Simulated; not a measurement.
**C₆H₁₈HfN₂O₂: single points with varied inputs**

How do the results and run time of C₆H₁₈HfN₂O₂ respond when the settings are drawn wide?

Computed with an electronic-structure code, Gaussian basis. Level: the settings change from run to run.

**1. The geometry**

The structure was relaxed beforehand with PBE0-D4 in a triple-zeta def2 set. Hf takes a core potential in def2 sets; no spin-orbit term is included.

SMILES `CC[N](C)[Hf]([OH])([OH])[N](C)CC`, 29 atoms, charge 0, spin multiplicity 1.

Atoms are counted from 1 here; the program's logs count them from 0.

Bond lengths: C1–C2 1.523 Å, C1–H12 1.093 Å, C1–H13 1.093 Å, C1–H14 1.092 Å, C2–N3 1.448 Å, C2–H15 1.095 Å, C2–H16 1.103 Å, N3–C4 1.445 Å, N3–Hf5 2.047 Å, C4–H17 1.095 Å, C4–H18 1.098 Å, C4–H19 1.101 Å, Hf5–O6 1.946 Å, Hf5–O7 1.946 Å, Hf5–N8 2.047 Å, O6–H20 0.952 Å, O7–H21 0.952 Å, N8–C9 1.445 Å and more. Angles: C2–C1–H12 110.5°, C2–C1–H13 110.6°, C2–C1–H14 111.8°, H12–C1–H13 108.2°, H12–C1–H14 107.5°, H13–C1–H14 108.0°, C1–C2–N3 114.5°, C1–C2–H15 108.9°, C1–C2–H16 108.9°, N3–C2–H15 108.4°, N3–C2–H16 109.5°, H15–C2–H16 106.3°, C2–N3–C4 113.7°, C2–N3–Hf5 126.0°, C4–N3–Hf5 120.3°, N3–C4–H17 110.5°, N3–C4–H18 113.2°, N3–C4–H19 111.3° and more.

**2. B2PLYP/def2-TZVPD**

Set apart from the defaults: atoms shaken by 0.03 Å.

in.yaml

```yaml
crystal:
  periodic: [false, false, false]
  atoms:
    - {symbol: C, position_ang: [-3.378432, 2.128841, -0.887569]}
    - {symbol: C, position_ang: [-2.601440, 1.386367, 0.157057]}
    - {symbol: N, position_ang: [-1.557914, 0.495757, -0.321402]}
    - {symbol: C, position_ang: [-1.996052, -0.635016, -1.036247]}
    - {symbol: Hf, position_ang: [0.516828, 0.889920, -0.203497]}
    - {symbol: O, position_ang: [0.743165, 2.323007, 1.121808]}
    - {symbol: O, position_ang: [1.388149, 1.324533, -1.878640]}
    - {symbol: N, position_ang: [1.248125, -0.959796, 0.320275]}
    - {symbol: C, position_ang: [0.706356, -1.681729, 1.433025]}
    - {symbol: C, position_ang: [2.568809, -1.481701, -0.194663]}
    - {symbol: C, position_ang: [3.723913, -1.514025, 0.807136]}
    - {symbol: H, position_ang: [-4.131602, 2.764522, -0.406400]}
    - {symbol: H, position_ang: [-2.716523, 2.732997, -1.533949]}
    - {symbol: H, position_ang: [-3.912567, 1.381176, -1.563501]}
    - {symbol: H, position_ang: [-2.060979, 2.167932, 0.889281]}
    - {symbol: H, position_ang: [-3.202633, 0.872627, 0.800331]}
    - {symbol: H, position_ang: [-1.202358, -1.234451, -1.267976]}
    - {symbol: H, position_ang: [-2.590780, -0.393594, -1.919384]}
    - {symbol: H, position_ang: [-2.683869, -1.148011, -0.229644]}
    - {symbol: H, position_ang: [1.109280, 2.648699, 1.925121]}
    - {symbol: H, position_ang: [1.339819, 1.610766, -2.773032]}
    - {symbol: H, position_ang: [1.318338, -1.742279, 2.338925]}
    - {symbol: H, position_ang: [-0.253704, -1.226342, 1.732793]}
    - {symbol: H, position_ang: [0.453289, -2.690481, 1.102736]}
    - {symbol: H, position_ang: [2.779822, -0.981312, -1.032488]}
    - {symbol: H, position_ang: [2.304755, -2.532681, -0.544866]}
    - {symbol: H, position_ang: [3.981301, -0.501496, 1.066959]}
    - {symbol: H, position_ang: [4.605822, -2.043945, 0.266317]}
    - {symbol: H, position_ang: [3.456639, -2.064343, 1.707102]}
basis:
  gaussian: {orbitals: def2-TZVPD}
hamiltonian: {xc: {name: B2PLYP}}
output: {forces: true}
```

Launch:

```
$ dft run in.yaml --threads 11 --pin off --events-out ev --progress --plain --max-ram 174080MiB --backend cuda --devices 0, --max-vram 75GiB
```

The log of the run, shortened:

```text
Functional definition: B2PLYP
  name "B2PLYP"
  cite "Grimme, J. Chem. Phys. 124, 034108 (2006) doi:10.1063/1.2148954"
  cite "Becke, Phys. Rev. A 38, 3098 (1988) doi:10.1103/PhysRevA.38.3098"
  cite "Lee, Yang & Parr, Phys. Rev. B 37, 785 (1988) doi:10.1103/PhysRevB.37.785"
[...]
4142 factors; integrals over basis functions are off by at most 1.2e-3 eV
[...]
mean field -14871.81709699 eV, -546.5291978346 hartree, gradient 1.2e-6 eV, S^2 0.000000; 0 other end points of the search recorded, 0 dependent functions left out
10 core orbitals not correlated: weight in the atoms' cores, before any rotation towards them, 1.000 or more for the frozen orbitals, at most 0.000 for the correlated occupied ones
reference -14871.81740020 eV, -546.5292089776 hartree; 38, 38 occupied and 533, 533 virtual orbitals, 4142 factors
second order -74.21079464 eV of doubles, -0.00000000 eV of singles
[...]
Total energy: -14891.85431476 eV, -547.2655520059 hartree
Atom 0 at    -3.378432     2.128841    -0.887569 Å, force    -0.756686    -0.650992    -1.316632 eV/Å
Atom 1 at    -2.601440     1.386367     0.157057 Å, force     3.649556     2.839585     0.564472 eV/Å
Atom 2 at    -1.557914     0.495757    -0.321402 Å, force     2.200379     2.181660     0.096126 eV/Å
Atom 3 at    -1.996052    -0.635016    -1.036247 Å, force    -3.934800     0.211908     2.454833 eV/Å
[...]
Atom 13 at    -3.912567     1.381176    -1.563501 Å, force     0.484706     1.048406     0.773837 eV/Å
Atom 14 at    -2.060979     2.167932     0.889281 Å, force    -1.099936    -1.387478    -1.609536 eV/Å
Atom 15 at    -3.202633     0.872627     0.800331 Å, force    -2.168606    -1.681960     1.717315 eV/Å
Atom 16 at    -1.202358    -1.234451    -1.267976 Å, force     1.928743    -1.874612    -0.746287 eV/Å
Atom 17 at    -2.590780    -0.393594    -1.919384 Å, force    -0.049313    -0.212109    -0.154600 eV/Å
Atom 18 at    -2.683869    -1.148011    -0.229644 Å, force     0.756293    -0.101364    -1.910203 eV/Å
Atom 19 at     1.109280     2.648699     1.925121 Å, force     0.326816     0.333988     0.723720 eV/Å
Atom 20 at     1.339819     1.610766    -2.773032 Å, force     0.029112     0.277429    -0.871480 eV/Å
Atom 21 at     1.318338    -1.742279     2.338925 Å, force     0.195023     0.059644    -0.139762 eV/Å
Atom 22 at    -0.253704    -1.226342     1.732793 Å, force     0.279259    -0.093650    -0.022944 eV/Å
Atom 23 at     0.453289    -2.690481     1.102736 Å, force     0.047168    -0.425891     0.217207 eV/Å
Atom 24 at     2.779822    -0.981312    -1.032488 Å, force     1.092409     2.190007    -3.144985 eV/Å
Atom 25 at     2.304755    -2.532681    -0.544866 Å, force     0.651576     0.776509     0.414990 eV/Å
Atom 26 at     3.981301    -0.501496     1.066959 Å, force     0.394309     0.358674     0.195606 eV/Å
Atom 27 at     4.605822    -2.043945     0.266317 Å, force    -1.257480     0.961651     1.171345 eV/Å
Atom 28 at     3.456639    -2.064343     1.707102 Å, force     0.158293    -0.067256    -0.050186 eV/Å
Dipole moment:     0.088050    -0.010843     0.007975 e Å
```

Run time: 11 s. Hardware: 1 × H100 with 11 threads of AMD EPYC 7R13, shared host; peak host memory 6.4 GiB.

Largest force 5.396 eV/Å, dipole 0.43 D.

**3. wB97/def2-SVP**

Set apart from the defaults: density fitting with def2-universal-jkfit.

in.yaml

```yaml
crystal:
  periodic: [false, false, false]
  atoms:
    - {symbol: C, position_ang: [-3.358479, 2.139129, -0.896621]}
    - {symbol: C, position_ang: [-2.550559, 1.429263, 0.181507]}
    - {symbol: N, position_ang: [-1.508560, 0.559430, -0.322406]}
    - {symbol: C, position_ang: [-2.008226, -0.625904, -0.980263]}
    - {symbol: Hf, position_ang: [0.506231, 0.890136, -0.180671]}
    - {symbol: O, position_ang: [0.701440, 2.302843, 1.143661]}
    - {symbol: O, position_ang: [1.357305, 1.317178, -1.878024]}
    - {symbol: N, position_ang: [1.314304, -0.901131, 0.391395]}
    - {symbol: C, position_ang: [0.700006, -1.674577, 1.445848]}
    - {symbol: C, position_ang: [2.502748, -1.513818, -0.164050]}
    - {symbol: C, position_ang: [3.701208, -1.535742, 0.775218]}
    - {symbol: H, position_ang: [-4.110242, 2.792126, -0.445334]}
    - {symbol: H, position_ang: [-2.706239, 2.751478, -1.524745]}
    - {symbol: H, position_ang: [-3.882547, 1.431587, -1.542979]}
    - {symbol: H, position_ang: [-2.090152, 2.180081, 0.831896]}
    - {symbol: H, position_ang: [-3.238242, 0.848187, 0.818282]}
    - {symbol: H, position_ang: [-1.183576, -1.298835, -1.237489]}
    - {symbol: H, position_ang: [-2.549677, -0.409398, -1.910980]}
    - {symbol: H, position_ang: [-2.692095, -1.188359, -0.325794]}
    - {symbol: H, position_ang: [1.115363, 2.701086, 1.902535]}
    - {symbol: H, position_ang: [1.343440, 1.621983, -2.779535]}
    - {symbol: H, position_ang: [1.322166, -1.748525, 2.347919]}
    - {symbol: H, position_ang: [-0.251440, -1.224489, 1.747860]}
    - {symbol: H, position_ang: [0.480719, -2.701036, 1.113195]}
    - {symbol: H, position_ang: [2.776672, -0.973548, -1.076074]}
    - {symbol: H, position_ang: [2.273053, -2.546978, -0.473659]}
    - {symbol: H, position_ang: [3.974247, -0.520096, 1.073284]}
    - {symbol: H, position_ang: [4.565017, -1.992138, 0.284555]}
    - {symbol: H, position_ang: [3.496115, -2.109955, 1.681451]}
basis:
  gaussian: {orbitals: def2-SVP, fitting: {mean_field: def2-universal-jkfit}}
hamiltonian: {xc: {name: wB97}}
```

Launch:

```
$ dft run in.yaml --threads 11 --pin off --events-out ev --progress --plain --max-ram 174080MiB --backend cpu
```

The log of the run, shortened:

```text
Functional definition: wB97
  name "wB97"
  cite "Chai & Head-Gordon, J. Chem. Phys. 128, 084106 (2008) doi:10.1063/1.2834918"
  cite "Becke, J. Chem. Phys. 107, 8554 (1997) doi:10.1063/1.475007"
[...]
  # The coefficients of nought are those of the uniform gas.
[...]
      + integral(e_c_pw_opposite_spin*poly(b97_u_opposite, 1, cos1, cos2, cos3, cos4))
1309 factors; integrals over basis functions are off by at most 2.3e-1 eV
1309 factors; integrals over basis functions are off by at most 2.1e-6 eV
[...]
mean field -14889.53013322 eV, -547.1801399099 hartree, gradient 3.9e-5 eV, S^2 0.000000; 0 other end points of the search recorded, 0 dependent functions left out
reference -14889.53010993 eV, -547.1801390539 hartree; 48, 48 occupied and 214, 214 virtual orbitals, 1309 factors
Total energy: -14889.53010993 eV, -547.1801390539 hartree
```

Wall time 5 s (11 threads of AMD EPYC 7R13, shared host); peak memory 1.3 GiB.

**4. B2PLYP/def2-TZVPD**

This run has atoms shaken by 0.15 Å.

in.yaml

```yaml
crystal:
  periodic: [false, false, false]
  atoms:
    - {symbol: C, position_ang: [-3.319472, 1.946068, -0.940835]}
    - {symbol: C, position_ang: [-2.626407, 1.463028, 0.097493]}
    - {symbol: N, position_ang: [-1.424402, 0.567206, -0.337853]}
    - {symbol: C, position_ang: [-1.993837, -0.553580, -0.814965]}
    - {symbol: Hf, position_ang: [0.704745, 0.812074, -0.194938]}
    - {symbol: O, position_ang: [0.590613, 2.284296, 0.962527]}
    - {symbol: O, position_ang: [1.294498, 1.213290, -1.903354]}
    - {symbol: N, position_ang: [1.117032, -0.750755, 0.462604]}
    - {symbol: C, position_ang: [0.653814, -1.723053, 1.685492]}
    - {symbol: C, position_ang: [2.592981, -1.532929, 0.223988]}
    - {symbol: C, position_ang: [3.390321, -1.587203, 0.814915]}
    - {symbol: H, position_ang: [-3.810974, 2.781725, -0.457632]}
    - {symbol: H, position_ang: [-2.841631, 2.822980, -1.548480]}
    - {symbol: H, position_ang: [-3.758385, 1.370788, -1.448547]}
    - {symbol: H, position_ang: [-2.061598, 2.119668, 0.526913]}
    - {symbol: H, position_ang: [-3.391847, 0.729439, 0.804934]}
    - {symbol: H, position_ang: [-1.223762, -1.328455, -1.095544]}
    - {symbol: H, position_ang: [-2.302106, -0.604896, -1.948322]}
    - {symbol: H, position_ang: [-2.324726, -1.090112, -0.172517]}
    - {symbol: H, position_ang: [1.066467, 2.811015, 1.826089]}
    - {symbol: H, position_ang: [1.108833, 1.868616, -2.733811]}
    - {symbol: H, position_ang: [1.147890, -1.612922, 2.283010]}
    - {symbol: H, position_ang: [-0.359110, -1.216699, 1.705163]}
    - {symbol: H, position_ang: [0.450601, -2.542523, 1.223447]}
    - {symbol: H, position_ang: [2.752580, -0.992545, -1.139000]}
    - {symbol: H, position_ang: [2.016111, -2.474940, -0.567748]}
    - {symbol: H, position_ang: [4.076517, -0.464872, 1.058879]}
    - {symbol: H, position_ang: [4.816696, -1.985670, 0.298222]}
    - {symbol: H, position_ang: [3.449824, -2.062258, 1.592980]}
basis:
  gaussian: {orbitals: def2-TZVPD}
hamiltonian: {xc: {name: B2PLYP}}
```

Launch:

```
$ dft run in.yaml --threads 11 --pin off --events-out ev --progress --plain --max-ram 174080MiB --backend cuda --devices 0, --max-vram 75GiB
```

The log of the run, shortened:

```text
Functional definition: B2PLYP
  name "B2PLYP"
  cite "Grimme, J. Chem. Phys. 124, 034108 (2006) doi:10.1063/1.2148954"
  cite "Becke, Phys. Rev. A 38, 3098 (1988) doi:10.1103/PhysRevA.38.3098"
  cite "Lee, Yang & Parr, Phys. Rev. B 37, 785 (1988) doi:10.1103/PhysRevB.37.785"
[...]
4116 factors; integrals over basis functions are off by at most 1.2e-3 eV
[...]
mean field -14843.70179766 eV, -545.4959796414 hartree, gradient 5.4e-6 eV, S^2 0.000000; 1 other end points of the search recorded, 0 dependent functions left out
10 core orbitals not correlated: weight in the atoms' cores, before any rotation towards them, 1.000 or more for the frozen orbitals, at most 0.000 for the correlated occupied ones
reference -14843.70210011 eV, -545.4959907563 hartree; 38, 38 occupied and 533, 533 virtual orbitals, 4116 factors
second order -77.75672213 eV of doubles, -0.00000000 eV of singles
Total energy: -14864.69641508 eV, -546.2675176012 hartree
```

It took 8 s on 1 × H100 with 11 threads of AMD EPYC 7R13, shared host; peak host memory 4.9 GiB.

**5. PBE0-DH/def2-mTZVPP**

Set apart from the defaults: charge +1, multiplicity 2.

in.yaml

```yaml
crystal:
  periodic: [false, false, false]
  atoms:
    - {symbol: C, position_ang: [-3.358479, 2.139129, -0.896621]}
    - {symbol: C, position_ang: [-2.550559, 1.429263, 0.181507]}
    - {symbol: N, position_ang: [-1.508560, 0.559430, -0.322406]}
    - {symbol: C, position_ang: [-2.008226, -0.625904, -0.980263]}
    - {symbol: Hf, position_ang: [0.506231, 0.890136, -0.180671]}
    - {symbol: O, position_ang: [0.701440, 2.302843, 1.143661]}
    - {symbol: O, position_ang: [1.357305, 1.317178, -1.878024]}
    - {symbol: N, position_ang: [1.314304, -0.901131, 0.391395]}
    - {symbol: C, position_ang: [0.700006, -1.674577, 1.445848]}
    - {symbol: C, position_ang: [2.502748, -1.513818, -0.164050]}
    - {symbol: C, position_ang: [3.701208, -1.535742, 0.775218]}
    - {symbol: H, position_ang: [-4.110242, 2.792126, -0.445334]}
    - {symbol: H, position_ang: [-2.706239, 2.751478, -1.524745]}
    - {symbol: H, position_ang: [-3.882547, 1.431587, -1.542979]}
    - {symbol: H, position_ang: [-2.090152, 2.180081, 0.831896]}
    - {symbol: H, position_ang: [-3.238242, 0.848187, 0.818282]}
    - {symbol: H, position_ang: [-1.183576, -1.298835, -1.237489]}
    - {symbol: H, position_ang: [-2.549677, -0.409398, -1.910980]}
    - {symbol: H, position_ang: [-2.692095, -1.188359, -0.325794]}
    - {symbol: H, position_ang: [1.115363, 2.701086, 1.902535]}
    - {symbol: H, position_ang: [1.343440, 1.621983, -2.779535]}
    - {symbol: H, position_ang: [1.322166, -1.748525, 2.347919]}
    - {symbol: H, position_ang: [-0.251440, -1.224489, 1.747860]}
    - {symbol: H, position_ang: [0.480719, -2.701036, 1.113195]}
    - {symbol: H, position_ang: [2.776672, -0.973548, -1.076074]}
    - {symbol: H, position_ang: [2.273053, -2.546978, -0.473659]}
    - {symbol: H, position_ang: [3.974247, -0.520096, 1.073284]}
    - {symbol: H, position_ang: [4.565017, -1.992138, 0.284555]}
    - {symbol: H, position_ang: [3.496115, -2.109955, 1.681451]}
basis:
  gaussian: {orbitals: def2-mTZVPP}
total_charge: 1
magnetization: {spin_polarized: true, initial_magnetization: 1}
hamiltonian: {xc: {name: PBE0-DH}}
output: {forces: true}
```

The command is unchanged.

The log of the run, shortened:

```text
Functional definition: PBE0-DH
  name "PBE0-DH"
  cite "Brémond & Adamo, J. Chem. Phys. 135, 024106 (2011) doi:10.1063/1.3604569"
  cite "Perdew, Burke & Ernzerhof, Phys. Rev. Lett. 77, 3865 (1996) doi:10.1103/PhysRevLett.77.3865"
[...]
3191 factors; integrals over basis functions are off by at most 1.1e-3 eV
[...]
mean field -14872.43634614 eV, -546.5519548212 hartree, gradient 6.4e-6 eV, S^2 0.790669; 4 other end points of the search recorded, 0 dependent functions left out
10 core orbitals not correlated: weight in the atoms' cores, before any rotation towards them, 1.000 or more for the frozen orbitals, at most 0.000 for the correlated occupied ones
reference -14872.43637396 eV, -546.5519558435 hartree; 38, 37 occupied and 288, 289 virtual orbitals, 3191 factors
second order -66.27532103 eV of doubles, -0.00000000 eV of singles
[...]
Atom 19 at     1.115363     2.701086     1.902535 Å, force     0.066456    -0.051101     0.008081 eV/Å
Atom 20 at     1.343440     1.621983    -2.779535 Å, force     0.128188     0.108491     0.014326 eV/Å
Atom 21 at     1.322166    -1.748525     2.347919 Å, force    -0.092902    -0.130635    -0.169601 eV/Å
Atom 22 at    -0.251440    -1.224489     1.747860 Å, force     0.057349    -0.127682     0.052577 eV/Å
Atom 23 at     0.480719    -2.701036     1.113195 Å, force    -0.063227     0.240359    -0.039336 eV/Å
Atom 24 at     2.776672    -0.973548    -1.076074 Å, force    -0.039521    -0.073579     0.116113 eV/Å
Atom 25 at     2.273053    -2.546978    -0.473659 Å, force    -0.013177     0.198394     0.067917 eV/Å
Atom 26 at     3.974247    -0.520096     1.073284 Å, force    -0.036155    -0.124753    -0.052227 eV/Å
Atom 27 at     4.565017    -1.992138     0.284555 Å, force    -0.161123     0.064112     0.047877 eV/Å
Atom 28 at     3.496115    -2.109955     1.681451 Å, force     0.041451     0.058020    -0.115902 eV/Å
Dipole moment:    -1.670659    -0.020787    -0.247322 e Å
```

It took 15 s on 1 × H100 with 11 threads of AMD EPYC 7R13, shared host; peak host memory 3.1 GiB.

Largest force 5.812 eV/Å, ⟨S²⟩ 0.791.

**6. RPA/x2c-TZVPPall**

Set apart from the defaults: atoms shaken by 0.03 Å, relativity set to scalar, high accuracy.

in.yaml

```yaml
crystal:
  periodic: [false, false, false]
  atoms:
    - {symbol: C, position_ang: [-3.398351, 2.098135, -0.905120]}
    - {symbol: C, position_ang: [-2.584308, 1.368334, 0.184331]}
    - {symbol: N, position_ang: [-1.497611, 0.565720, -0.334853]}
    - {symbol: C, position_ang: [-1.960856, -0.582115, -0.983078]}
    - {symbol: Hf, position_ang: [0.481630, 0.879227, -0.174583]}
    - {symbol: O, position_ang: [0.718198, 2.272876, 1.079912]}
    - {symbol: O, position_ang: [1.379792, 1.303933, -1.848231]}
    - {symbol: N, position_ang: [1.312786, -0.888294, 0.416068]}
    - {symbol: C, position_ang: [0.711406, -1.691629, 1.440755]}
    - {symbol: C, position_ang: [2.482556, -1.501175, -0.164544]}
    - {symbol: C, position_ang: [3.733515, -1.525192, 0.728702]}
    - {symbol: H, position_ang: [-4.093771, 2.803916, -0.431147]}
    - {symbol: H, position_ang: [-2.713161, 2.749625, -1.560985]}
    - {symbol: H, position_ang: [-3.912186, 1.401302, -1.558409]}
    - {symbol: H, position_ang: [-2.050960, 2.140777, 0.827150]}
    - {symbol: H, position_ang: [-3.262120, 0.818552, 0.807586]}
    - {symbol: H, position_ang: [-1.120086, -1.311869, -1.216022]}
    - {symbol: H, position_ang: [-2.521960, -0.436739, -1.932020]}
    - {symbol: H, position_ang: [-2.653683, -1.195421, -0.346051]}
    - {symbol: H, position_ang: [1.115185, 2.685680, 1.892981]}
    - {symbol: H, position_ang: [1.328725, 1.646573, -2.781485]}
    - {symbol: H, position_ang: [1.357181, -1.735789, 2.313834]}
    - {symbol: H, position_ang: [-0.248695, -1.236462, 1.752925]}
    - {symbol: H, position_ang: [0.469684, -2.694086, 1.078643]}
    - {symbol: H, position_ang: [2.803718, -0.998055, -1.111604]}
    - {symbol: H, position_ang: [2.284086, -2.569532, -0.478030]}
    - {symbol: H, position_ang: [4.016771, -0.535018, 1.101438]}
    - {symbol: H, position_ang: [4.593552, -2.028086, 0.340935]}
    - {symbol: H, position_ang: [3.504322, -2.127076, 1.720940]}
basis:
  gaussian: {orbitals: x2c-TZVPPall}
hamiltonian: {xc: {name: HSE06}, pseudopotentials: {relativity: scalar}}
correlation: {method: rpa}
accuracy: high
```

Launched as before.

The log of the run, shortened:

```text
Functional definition: HSE06
  name "HSE06"
  cite "Heyd, Scuseria & Ernzerhof, J. Chem. Phys. 118, 8207 (2003) doi:10.1063/1.1564060"
  cite "Krukau, Vydrov, Izmaylov & Scuseria, J. Chem. Phys. 125, 224106 (2006) doi:10.1063/1.2404663"
  cite "Heyd & Scuseria, J. Chem. Phys. 120, 7274 (2004) doi:10.1063/1.1668634"
  cite "Ernzerhof & Perdew, J. Chem. Phys. 109, 3313 (1998) doi:10.1063/1.476928"
  cite "Perdew, Burke & Ernzerhof, Phys. Rev. Lett. 77, 3865 (1996) doi:10.1103/PhysRevLett.77.3865"
  parent pbe
[...]
  # The whole range is PBE's own exchange, as in plane waves. The composition of these papers is wPBEh.
[...]
11951 factors; integrals over basis functions are off by at most 6.4e-7 eV
206 factors; integrals over basis functions are off by at most 1.4e-9 eV
[...]
mean field -423943.32740898 eV, -15579.6299231717 hartree, gradient 1.6e-8 eV, S^2 0.000000; 0 other end points of the search recorded, 0 dependent functions left out
33 core orbitals not correlated: weight in the atoms' cores, before any rotation towards them, 1.000 or more for the frozen orbitals, at most 0.000 for the correlated occupied ones
reference -423734.69944173 eV, -15571.9629867884 hartree; 45, 45 occupied and 581, 581 virtual orbitals, 11951 factors
Total energy: -423833.68987204 eV, -15575.6008180041 hartree
Relativity: scalar
```

Run time: 33 s. Hardware: 1 × H100 with 11 threads of AMD EPYC 7R13, shared host; peak host memory 15 GiB.

[end of part 1 of 2]
